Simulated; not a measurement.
# InSbO4: a closer look at a trial structure, part 2 of 3

Aim: for this structure of InSbO4, compute bands, density of states and charges, tighten the relaxation and test it by its phonons.

DFT PBE, scalar-relativistic, plane waves, PAW. The steps go on from the part before.

**3. Tight relaxation for the response runs, on the response runs' mesh and smearing**

File input.yaml:

```yaml
crystal:
  lattice:
    - [3.3669709454, -3.5434831875, 0.0]
    - [3.3669709454, 3.5434831875, 0.0]
    - [0.0, 0.0, 3.2273190413]
  atoms:
    - { symbol: In, position: [0.5, 0.5, 0.0] }
    - { symbol: Sb, position: [0.0, 0.0, 0.5] }
    - { symbol: O, position: [0.2930685578, 0.2930685578, 0.5] }
    - { symbol: O, position: [0.7069314422, 0.7069314422, 0.5] }
    - { symbol: O, position: [0.8178685096, 0.1821314904, 0.0] }
    - { symbol: O, position: [0.1821314904, 0.8178685096, 0.0] }
basis:
  ecutwfc: 420
kpoints:
  mp_grid: { grid: [8, 8, 12] }
hamiltonian:
  xc: pbe
scf:
  occupations: { method: fixed }
output:
  forces: true
  stress: true
  eigenvalues: true
relax:
  adjacent_minimum: "off"
  f_tol: 0.001
  max_steps: 60
  cell: { stress_tol: 0.01 }
```

Started as:

```
> dft run input.yaml --threads 1 --pin off --max-ram 2560MiB --backend cpu --events-out ev --progress --plain --runs-dir out
```

The log of the run:

```text
Warning: RAYON_NUM_THREADS=1 ignored (pool sized by the plan → 1); use --threads N
Engine: dft, aarch64-unknown-linux-gnu
Pseudopotentials: kind: paw
Pseudopotential: In, paw, valence charge 13, recommended cutoff 420 eV (normal), In.paw
Pseudopotential: Sb, paw, valence charge 15, recommended cutoff 420 eV (normal), Sb.paw
Pseudopotential: O, paw, valence charge 6, recommended cutoff 420 eV (normal), O.paw
Functional definition: PBE
  parameter kappa = 0.804
  parameter beta = 0.06672455060314922
  exchange = pbe_x(kappa = kappa, mu = beta*pi^2/3)
  correlation = pbe_c(beta = beta)
Crystal: 6 atoms, lattice volume = 77.009 Å³
Basis set: ecut = 420 eV, 1511 PW (Γ), exchange–correlation on 72×72×48 points (8 copies of the dense FFT grid, shifted against one another)
Bands: 32, of which v1, the nominal top of the filled ones, is band 26 counted from 1 (25 counted from 0)
Symmetry: 8 space group operations
Space group: Cmmm (ITA 65), of the structure as read, at distance tolerance 4.3e-5 Å
k-points: 147 of 768
Non-local potential: In, projectors of the file, l = 0: 2, l = 1: 2, l = 2: 2, l = 3: 2
Non-local potential: Sb, projectors of the file, l = 0: 2, l = 1: 2, l = 2: 2, l = 3: 2
Non-local potential: O, projectors of the file, l = 0: 2, l = 1: 2, l = 2: 1
PAW form: soft (Blöchl's): semilocal exchange-correlation on the pseudo side does not see the compensation charge
PAW one-centre angular grid: In, 590 points (default); XC on 64 Gauss nodes
PAW one-centre angular grid: Sb, 590 points (default); XC on 64 Gauss nodes
PAW one-centre angular grid: O, 110 points (default); XC on 64 Gauss nodes
Initial density: superposition of atomic densities (neutral atoms: chi_scale 0, normalization atom), corrected by the library's trained network
Initial wavefunctions: pseudopotential atomic-orbital guess
Functional: x = pbe(κ = 0.804, μ = 0.2195149727645171), c = pbe(β = 0.06672455060314922)
SCF iter   1: F=—  HF=-14350.798090 eV  |F-HF|=—  |Δ(HF+E_count)|=         —  Δρ=1.83e-3  dr2=2.00e-3  ethr=1.77e-3  ⟨swp⟩=4.3  Hψ=18936  notcnv=0  defer=586
preconditioner: auto → Resta (q_TF=auto, 2.555 Å⁻¹)  ε∞=3.5  [insulator: Δε(μ)=0.415 eV  Ē_g=19.283 eV  n_scr=18 (ndim 8)  ℏωp=30.5 eV  f_vac=0.048  ε∞_Penn≈3.5]
SCF iter   2: F=—  HF=-14350.798252 eV  |F-HF|=—  |Δ(HF+E_count)|=   1.62e-4  Δρ=1.01e-3  dr2=4.62e-4  ethr=3.84e-6  ⟨swp⟩=2.0  Hψ=9995  notcnv=0  defer=588
SCF iter   3: F=—  HF=-14350.798442 eV  |F-HF|=—  |Δ(HF+E_count)|=   1.90e-4  Δρ=4.75e-4  dr2=1.60e-4  ethr=8.89e-7  ⟨swp⟩=2.0  Hψ=6777  notcnv=0  defer=588
SCF iter   4: F=—  HF=-14350.798456 eV  |F-HF|=—  |Δ(HF+E_count)|=   1.44e-5  Δρ=1.08e-4  dr2=6.33e-6  ethr=3.07e-7  ⟨swp⟩=2.0  Hψ=6213  notcnv=0  defer=427
SCF iter   5: F=—  HF=-14350.798508 eV  |F-HF|=—  |Δ(HF+E_count)|=   5.20e-5  Δρ=3.63e-5  dr2=1.05e-6  ethr=1.22e-8  ⟨swp⟩=2.0  Hψ=8112  notcnv=0  defer=203
SCF iter   6: F=—  HF=-14350.798509 eV  |F-HF|=—  |Δ(HF+E_count)|=   4.06e-7  Δρ=1.44e-5  dr2=1.14e-7  ethr=2.01e-9  ⟨swp⟩=2.0  Hψ=6285  notcnv=0  defer=203
SCF iter   7: F=-14350.798509 eV  HF=-14350.798509 eV  |F-HF|=2.28e-8  |Δ(HF+E_count)|=   8.90e-8  Δρ=8.70e-6  dr2=5.00e-8  ethr=1.92e-10  ⟨swp⟩=10.6  Hψ=23700  notcnv=0
SCF 1 converged in 7 iterations: F = -14350.798509 eV  dr2 = 5.00e-8
relax step   1: F+E_penalty+E_count = -14350.79850875 eV  Δ(F+E_penalty+E_count) = +0.000e0 eV  max|allowed force component| = 1.855e-3 eV/Å  Δτ_max = 0.0000 Å  P = -0.004 GPa  Ω = 77.009 Å³  (7 SCF iters, dr2 threshold 1.00e-7 eV, accepted)
Crystal: 6 atoms, lattice volume = 77.004 Å³
Initial density: handed on by an earlier stage of this run
Initial wavefunctions: those handed on with the density
iter 1 solved again at ethr=7.69e-10 eV; its pass at ethr=3.10e-3 eV (dr2=4.00e-7 eV) is discarded
SCF iter   1: F=—  HF=-14350.798481 eV  |F-HF|=—  |Δ(HF+E_count)|=         —  Δρ=3.04e-5  dr2=4.01e-7  ethr=7.69e-10  ⟨swp⟩=3.0  Hψ=20763  notcnv=0  defer=97
preconditioner: auto → Resta (q_TF=auto, 2.555 Å⁻¹)  ε∞=3.5  [insulator: Δε(μ)=0.399 eV  Ē_g=19.285 eV  n_scr=18 (ndim 8)  ℏωp=30.5 eV  f_vac=0.048  ε∞_Penn≈3.5]
SCF iter   2: F=—  HF=-14350.798532 eV  |F-HF|=—  |Δ(HF+E_count)|=   5.06e-5  Δρ=1.49e-5  dr2=1.00e-7  ethr=7.69e-10  ⟨swp⟩=2.1  Hψ=6321  notcnv=0  defer=97
SCF iter   3: F=—  HF=-14350.798532 eV  |F-HF|=—  |Δ(HF+E_count)|=   5.70e-9  Δρ=7.85e-6  dr2=2.89e-8  ethr=1.93e-10  ⟨swp⟩=2.0  Hψ=5879  notcnv=0  defer=97
SCF iter   4: F=-14350.798532 eV  HF=-14350.798532 eV  |F-HF|=3.42e-10  |Δ(HF+E_count)|=   2.46e-9  Δρ=1.49e-6  dr2=1.09e-9  ethr=5.17e-12  ⟨swp⟩=6.5  Hψ=25632  notcnv=0
SCF 2 converged in 4 iterations: F = -14350.798532 eV  dr2 = 1.09e-9
relax step   2: F+E_penalty+E_count = -14350.79853165 eV  Δ(F+E_penalty+E_count) = -2.290e-5 eV  max|allowed force component| = 3.262e-3 eV/Å  Δτ_max = 0.0001 Å  P = -0.001 GPa  Ω = 77.004 Å³  energy of the carried Pulay correction = +2.145e-5 eV  (4 SCF iters, dr2 threshold 2.69e-9 eV, accepted)
Crystal: 6 atoms, lattice volume = 77.001 Å³
iter 1 solved again at ethr=3.05e-10 eV; its pass at ethr=3.10e-3 eV (dr2=1.59e-7 eV) is discarded
SCF iter   1: F=—  HF=-14350.798497 eV  |F-HF|=—  |Δ(HF+E_count)|=         —  Δρ=2.32e-5  dr2=1.55e-7  ethr=3.05e-10  ⟨swp⟩=2.0  Hψ=19110  notcnv=0
preconditioner: auto → Resta (q_TF=auto, 2.556 Å⁻¹)  ε∞=3.5  [insulator: Δε(μ)=0.399 eV  Ē_g=19.285 eV  n_scr=18 (ndim 8)  ℏωp=30.5 eV  f_vac=0.048  ε∞_Penn≈3.5]
SCF iter   2: F=—  HF=-14350.798548 eV  |F-HF|=—  |Δ(HF+E_count)|=   5.06e-5  Δρ=1.24e-5  dr2=4.62e-8  ethr=2.99e-10  ⟨swp⟩=2.2  Hψ=6414  notcnv=0
SCF iter   3: F=—  HF=-14350.798548 eV  |F-HF|=—  |Δ(HF+E_count)|=   1.11e-9  Δρ=6.39e-6  dr2=2.75e-8  ethr=8.88e-11  ⟨swp⟩=2.0  Hψ=7589  notcnv=0
SCF iter   4: F=-14350.798548 eV  HF=-14350.798548 eV  |F-HF|=1.31e-10  |Δ(HF+E_count)|=   5.55e-9  Δρ=9.29e-7  dr2=3.56e-10  ethr=1.28e-12  ⟨swp⟩=6.4  Hψ=25779  notcnv=0
SCF 3 converged in 4 iterations: F = -14350.798548 eV  dr2 = 3.56e-10
relax step   3: F+E_penalty+E_count = -14350.79854792 eV  Δ(F+E_penalty+E_count) = -1.627e-5 eV  max|allowed force component| = 1.128e-3 eV/Å  Δτ_max = 0.0002 Å  P = +0.002 GPa  Ω = 77.001 Å³  energy of the carried Pulay correction = +3.694e-5 eV  (4 SCF iters, dr2 threshold 6.65e-10 eV, accepted)
iter 1 solved again at ethr=3.00e-11 eV; its pass at ethr=3.10e-3 eV (dr2=1.56e-8 eV) is discarded
SCF iter   1: F=—  HF=-14350.798494 eV  |F-HF|=—  |Δ(HF+E_count)|=         —  Δρ=7.12e-6  dr2=2.62e-8  ethr=3.00e-11  ⟨swp⟩=3.0  Hψ=19736  notcnv=0
SCF iter   2: F=—  HF=-14350.798545 eV  |F-HF|=—  |Δ(HF+E_count)|=   5.06e-5  Δρ=3.42e-6  dr2=6.38e-9  ethr=3.00e-11  ⟨swp⟩=2.0  Hψ=7658  notcnv=0
SCF iter   3: F=—  HF=-14350.798545 eV  |F-HF|=—  |Δ(HF+E_count)|=   1.23e-9  Δρ=1.40e-6  dr2=1.05e-9  ethr=1.23e-11  ⟨swp⟩=2.0  Hψ=6175  notcnv=0
SCF iter   4: F=—  HF=-14350.798545 eV  |F-HF|=—  |Δ(HF+E_count)|=  2.27e-10  Δρ=3.31e-7  dr2=8.64e-11  ethr=2.02e-12  ⟨swp⟩=2.0  Hψ=7289  notcnv=0
SCF iter   5: F=-14350.798545 eV  HF=-14350.798545 eV  |F-HF|=1.27e-11  |Δ(HF+E_count)|=    0.00e0  Δρ=2.19e-7  dr2=3.04e-11  ethr=1.00e-12  ⟨swp⟩=6.4  Hψ=19874  notcnv=0
SCF 4 converged in 5 iterations: F = -14350.798545 eV  dr2 = 3.04e-11
relax step   4: F+E_penalty+E_count = -14350.79854469 eV  Δ(F+E_penalty+E_count) = +3.221e-6 eV  max|allowed force component| = 7.740e-5 eV/Å  Δτ_max = 0.0000 Å  P = -0.001 GPa  Ω = 77.001 Å³  energy of the carried Pulay correction = +3.363e-5 eV  (5 SCF iters, dr2 threshold 7.95e-11 eV, accepted)
Initial wavefunctions: pseudopotential atomic-orbital guess (no wavefunctions were taken with the density)
iter 1 solved again at ethr=4.95e-8 eV; its pass at ethr=3.10e-3 eV (dr2=2.57e-5 eV) is discarded
SCF iter   1: F=—  HF=-14350.798437 eV  |F-HF|=—  |Δ(HF+E_count)|=         —  Δρ=2.54e-6  dr2=1.24e-9  ethr=4.95e-8  ⟨swp⟩=3.1  Hψ=31573  notcnv=0  defer=588
eigensolver tolerance schedule: the retry pair's looser diagonalisation over-reported the residual by 20789.64 of it (diagonalisation noise at 0.50 of the residual, at the tolerance the schedule requests for it); recorded, not acted on — ethr = c·dr2/N_el stays at c = 1.0e-1
SCF iter   2: F=—  HF=-14350.798488 eV  |F-HF|=—  |Δ(HF+E_count)|=   5.15e-5  Δρ=1.53e-6  dr2=8.74e-10  ethr=2.38e-12  ⟨swp⟩=3.7  Hψ=12418  notcnv=0  defer=580
SCF iter   3: F=—  HF=-14350.798488 eV  |F-HF|=—  |Δ(HF+E_count)|=  6.18e-11  Δρ=8.95e-7  dr2=1.41e-10  ethr=1.68e-12  ⟨swp⟩=2.0  Hψ=5905  notcnv=0  defer=580
SCF iter   4: F=—  HF=-14350.798488 eV  |F-HF|=—  |Δ(HF+E_count)|=  2.76e-10  Δρ=3.04e-7  dr2=4.69e-11  ethr=1.00e-12  ⟨swp⟩=2.1  Hψ=6047  notcnv=0  defer=580
SCF iter   5: F=—  HF=-14350.798488 eV  |F-HF|=—  |Δ(HF+E_count)|=  9.09e-12  Δρ=1.45e-7  dr2=1.11e-11  ethr=1.00e-12  ⟨swp⟩=1.0  Hψ=4502  notcnv=0  defer=580
SCF iter   6: F=-14350.798488 eV  HF=-14350.798488 eV  |F-HF|=1.82e-12  |Δ(HF+E_count)|=  1.82e-12  Δρ=5.66e-8  dr2=1.47e-12  ethr=1.00e-12  ⟨swp⟩=10.2  Hψ=27026  notcnv=0
SCF 5 converged in 6 iterations: F = -14350.798488 eV  dr2 = 1.47e-12
relax step   5: F+E_penalty+E_count = -14350.79848830 eV  Δ(F+E_penalty+E_count) = +5.640e-5 eV  max|allowed force component| = 7.259e-5 eV/Å  Δτ_max = 0.0000 Å  P = -0.002 GPa  Ω = 77.001 Å³  stress off target by 3.42e-2 GPa  SCF on the basis re-selected at this cell (its energy is not comparable with the rows above)  (6 SCF iters)
basis re-selected at this cell: Δ(F+E_penalty+E_count) = +5.640e-5 eV, ΔP = -0.001 GPa vs the last step (what re-selecting the basis moved, of the pressure what is left beyond the Pulay correction that the steps carried, after the strain that the cell walked since its last selection, with what the two solves' SCF thresholds leave and, on support functions, any second-order correction that the steps lacked; it is no measure of the basis error at this ecutwfc). This SCF's stress stands 3.42e-2 GPa from its target on what of the cell is left free (relax.cell.stress_tol is 1.00e-2 GPa) and its largest allowed force component is 7.26e-5 eV/Å (relax.f_tol is 1.00e-3 eV/Å): not within both, so this SCF does not close the relaxation
Crystal: 6 atoms, lattice volume = 77.007 Å³
iter 1 solved again at ethr=8.15e-10 eV; its pass at ethr=3.10e-3 eV (dr2=4.24e-7 eV) is discarded
SCF iter   1: F=—  HF=-14350.798412 eV  |F-HF|=—  |Δ(HF+E_count)|=         —  Δρ=3.21e-5  dr2=4.31e-7  ethr=8.15e-10  ⟨swp⟩=3.0  Hψ=20878  notcnv=0  defer=134
preconditioner: auto → Resta (q_TF=auto, 2.555 Å⁻¹)  ε∞=3.5  [insulator: Δε(μ)=0.400 eV  Ē_g=19.285 eV  n_scr=18 (ndim 8)  ℏωp=30.5 eV  f_vac=0.048  ε∞_Penn≈3.5]
SCF iter   2: F=—  HF=-14350.798463 eV  |F-HF|=—  |Δ(HF+E_count)|=   5.09e-5  Δρ=1.53e-5  dr2=1.20e-7  ethr=8.15e-10  ⟨swp⟩=2.0  Hψ=6095  notcnv=0  defer=134
SCF iter   3: F=—  HF=-14350.798463 eV  |F-HF|=—  |Δ(HF+E_count)|=   8.97e-9  Δρ=8.87e-6  dr2=3.66e-8  ethr=2.30e-10  ⟨swp⟩=2.1  Hψ=5718  notcnv=0  defer=134
SCF iter   4: F=-14350.798463 eV  HF=-14350.798463 eV  |F-HF|=2.76e-10  |Δ(HF+E_count)|=  6.91e-11  Δρ=1.28e-6  dr2=1.01e-9  ethr=5.61e-12  ⟨swp⟩=6.6  Hψ=25655  notcnv=0
SCF 6 converged in 4 iterations: F = -14350.798463 eV  dr2 = 1.01e-9
relax step   6: F+E_penalty+E_count = -14350.79846272 eV  Δ(F+E_penalty+E_count) = +2.558e-5 eV  max|allowed force component| = 4.866e-5 eV/Å  Δτ_max = 0.0001 Å  P = +0.000 GPa  Ω = 77.007 Å³  energy of the carried Pulay correction = -2.773e-5 eV  (4 SCF iters, dr2 threshold 2.92e-9 eV, accepted)
iter 1 solved again at ethr=4.95e-8 eV; its pass at ethr=3.10e-3 eV (dr2=2.58e-5 eV) is discarded
SCF iter   1: F=—  HF=-14350.798462 eV  |F-HF|=—  |Δ(HF+E_count)|=         —  Δρ=2.34e-6  dr2=1.18e-9  ethr=4.95e-8  ⟨swp⟩=3.1  Hψ=31580  notcnv=0  defer=588
eigensolver tolerance schedule: the retry pair's looser diagonalisation over-reported the residual by 21741.93 of it (diagonalisation noise at 0.53 of the residual, at the tolerance the schedule requests for it); recorded, not acted on — ethr = c·dr2/N_el stays at c = 1.0e-1
SCF iter   2: F=—  HF=-14350.798512 eV  |F-HF|=—  |Δ(HF+E_count)|=   5.05e-5  Δρ=1.45e-6  dr2=7.97e-10  ethr=2.28e-12  ⟨swp⟩=3.7  Hψ=12498  notcnv=0  defer=580
SCF iter   3: F=—  HF=-14350.798512 eV  |F-HF|=—  |Δ(HF+E_count)|=  4.97e-10  Δρ=7.55e-7  dr2=3.04e-10  ethr=1.53e-12  ⟨swp⟩=2.0  Hψ=7563  notcnv=0  defer=580
SCF iter   4: F=—  HF=-14350.798512 eV  |F-HF|=—  |Δ(HF+E_count)|=  1.02e-10  Δρ=2.06e-7  dr2=2.69e-11  ethr=1.00e-12  ⟨swp⟩=2.4  Hψ=6524  notcnv=0  defer=580
SCF iter   5: F=—  HF=-14350.798512 eV  |F-HF|=—  |Δ(HF+E_count)|=  1.64e-11  Δρ=1.47e-7  dr2=1.19e-11  ethr=1.00e-12  ⟨swp⟩=1.0  Hψ=4502  notcnv=0  defer=580
SCF iter   6: F=—  HF=-14350.798512 eV  |F-HF|=—  |Δ(HF+E_count)|=    0.00e0  Δρ=8.82e-8  dr2=2.82e-12  ethr=1.00e-12  ⟨swp⟩=1.0  Hψ=4502  notcnv=0  defer=580
SCF iter   7: F=-14350.798512 eV  HF=-14350.798512 eV  |F-HF|=5.46e-12  |Δ(HF+E_count)|=  5.46e-12  Δρ=1.46e-8  dr2=6.83e-14  ethr=1.00e-12  ⟨swp⟩=10.8  Hψ=25573  notcnv=0
SCF 7 converged in 7 iterations: F = -14350.798512 eV  dr2 = 6.83e-14
relax step   7: F+E_penalty+E_count = -14350.79851239 eV  Δ(F+E_penalty+E_count) = -4.967e-5 eV  max|allowed force component| = 4.991e-5 eV/Å  Δτ_max = 0.0000 Å  P = +0.001 GPa  Ω = 77.007 Å³  stress off target by 2.03e-3 GPa  SCF on the basis re-selected at this cell (its energy is not comparable with the rows above)  (7 SCF iters)
basis re-selected at this cell: Δ(F+E_penalty+E_count) = -4.967e-5 eV, ΔP = +0.000 GPa vs the last step (what re-selecting the basis moved, of the pressure what is left beyond the Pulay correction that the steps carried, after the strain that the cell walked since its last selection, with what the two solves' SCF thresholds leave and, on support functions, any second-order correction that the steps lacked; it is no measure of the basis error at this ecutwfc). This SCF's stress stands 2.03e-3 GPa from its target on what of the cell is left free (relax.cell.stress_tol is 1.00e-2 GPa) and its largest allowed force component is 4.99e-5 eV/Å (relax.f_tol is 1.00e-3 eV/Å): within both
SCF converged after 7 iterations
Free energy (F): -14350.798512 eV
Harris-Foulkes:  -14350.798512 eV  (|F-HF|=5.46e-12)
Internal energy: -14350.798512 eV  (E = F + TS)
E sigma→0 (E₀):  -14350.798512 eV
Fermi energy:    8.291746 eV
--- Per-component energies (eV) ---
  E_band       = -189.917019
  E_kinetic    = 1154.125013
  E_local      = -3983.593194  (includes V_loc(G=0)·N_el)
  E_nonlocal   = 934.698858
  E_hartree    = 1619.538559
  E_xc         = -645.426022
  E_vxc        = -568.518868  (∫ρ·V_xc dr)
  E_paw        = -9378.375155  (= ΣΔE_a)
  E_vpaw       = -965.715689  (= ΣTr[D̂ρ^β])
  E_aug_tail   = 0.009742  (compensation charges beyond the density's cutoff)
  E_ewald      = -4051.776312
  E_smearing   = -0.000000  (= −TS)
  E_closure    = -0.000000  (closes the sum)
  Σ components = -14350.798512   (vs F -14350.798512, Δ=0.00e0)
--- Forces (eV/Å), atoms counted from 1 ---
  atom   1  In    -0.00000000     0.00000000    -0.00000000
  atom   2  Sb    -0.00000000     0.00000000     0.00000000
  atom   3  O     -0.00002805     0.00000000    -0.00000000
  atom   4  O      0.00002805     0.00000000     0.00000000
  atom   5  O     -0.00000000     0.00004991     0.00000000
  atom   6  O      0.00000000    -0.00004991    -0.00000000
  max |Σ_I F_I| component: 3.39e-21 eV/Å
--- Stress (GPa, compression-positive) ---
        0.000595       0.000000       0.000000
        0.000000       0.002028      -0.000000
        0.000000      -0.000000      -0.000940
  P = ⅓ Tr σ = 0.0006 GPa (0.006 kbar)
--- Band table (eV; the first three rows and the last of 147) ---
  k-point 0: bands = ["-20.5929", "-20.5127", "-20.4815", "-20.3929", "-20.3200", "-10.7925", "-8.7771", "-8.7440", "-8.5052", "-4.2761", "-4.2624", "-4.0233", "-3.9544", "-3.6917", "0.1166", "3.7098", "4.0922", "4.9514", "5.4423", "6.3264", "6.4223", "6.6481", "7.3588", "7.5792", "7.6744", "8.2917", "8.6921", "12.8100", "14.2172", "15.7497", "17.6816", "18.4324"]
  k-point 1: bands = ["-20.5851", "-20.5086", "-20.4909", "-20.3925", "-20.3224", "-10.7385", "-8.7697", "-8.7294", "-8.5009", "-4.2508", "-4.2101", "-4.0197", "-3.9684", "-3.7182", "0.0725", "3.7869", "3.9768", "4.9763", "5.4850", "6.1750", "6.1899", "6.3068", "7.0987", "7.5746", "7.7302", "8.2395", "9.2134", "13.1650", "14.3374", "15.9715", "17.3093", "18.7822"]
  k-point 2: bands = ["-20.5675", "-20.5163", "-20.4937", "-20.3915", "-20.3290", "-10.5803", "-8.8379", "-8.5968", "-8.4987", "-4.1806", "-4.0655", "-4.0098", "-4.0064", "-3.7935", "-0.0553", "3.7069", "4.0077", "4.9267", "5.5080", "5.6113", "5.7233", "6.0981", "6.5634", "7.5552", "7.7270", "8.0863", "10.2004", "14.0495", "14.6038", "16.5418", "16.8289", "19.2083"]
  k-point 146: bands = ["-20.6187", "-20.5377", "-20.3896", "-20.3866", "-20.3563", "-9.4214", "-9.1485", "-8.8044", "-8.0789", "-4.1752", "-4.0762", "-3.9519", "-3.8574", "-3.4385", "-1.0687", "1.8853", "2.7805", "4.0823", "5.3238", "5.7403", "6.1183", "6.2653", "7.3740", "7.4399", "7.4646", "7.5082", "11.7711", "13.3159", "16.5717", "17.2852", "17.6775", "18.6527"]
--- Relaxed structure (5 steps of the walk, 5 accepted, 2 SCFs on fresh bases) ---
  F+E_penalty+E_count = -14350.79851239 eV   max|allowed force component| = 4.991e-5 eV/Å   (the final SCF, on the basis selected at the relaxed cell)
  cell:  # Å, volume = 77.0066 Å³
    - [3.3668322392237395, -3.5434697906054273, 0.0]
    - [3.3668322392237395, 3.5434697906054273, 0.0]
    - [0.0, 0.0, 3.2273641546856764]
  atoms:
    - { symbol: In, position: [0.5, 0.5, 0.0] }
    - { symbol: Sb, position: [-4.864336591774032e-22, 1.5100538215330093e-22, 0.5000000000000001] }
    - { symbol: O, position: [0.2930623224242728, 0.2930623224242728, 0.5000000000000001] }
    - { symbol: O, position: [0.7069376775757271, 0.7069376775757271, 0.5000000000000001] }
    - { symbol: O, position: [0.8178680534892635, 0.18213194651073678, 0.0] }
    - { symbol: O, position: [0.18213194651073678, 0.8178680534892635, 0.0] }
```

Run time: 2.6 min. Hardware: 1 thread of Arm Neoverse V1, shared host; peak memory 0.56 GiB.

Step by step:

```
step  E - E(step 1) (eV/cell)  largest force component (eV/Å)  pressure (GPa)  volume (Å³)
   1                   0.0000                          0.0019            0.00        77.01
   2                   0.0000                          0.0033            0.00        77.00
   3                   0.0000                          0.0011            0.00        77.00
   4                   0.0000                          0.0001            0.00        77.00
   5                   0.0000                          0.0001            0.00        77.00
   6                   0.0000                          0.0000            0.00        77.01
   7                   0.0000                          0.0001            0.00        77.01
```

Step 1 is the start. Steps 5, 7 each repeat the geometry before them on a plane-wave basis chosen anew, so the energy can jump there without any move.

Lengths and angles in the start's conventional setting:

|  | before | after | change |
| --- | --- | --- | --- |
| a (Å) | 6.734 | 6.734 | 0.0 % |
| b (Å) | 7.087 | 7.087 | 0.0 % |
| c (Å) | 3.227 | 3.227 | 0.0 % |
| volume (Å³/atom) | 12.83 | 12.83 | 0.0 % |
| shortest distance (Å) | 1.974 | 1.973 | 0.0 % |
| space group (0.01 Å) | Cmmm | Cmmm | same |

The run keeps the 8 symmetry operations of the start, so it could not have lowered the symmetry.

(Part 2 of 3 ends here.)
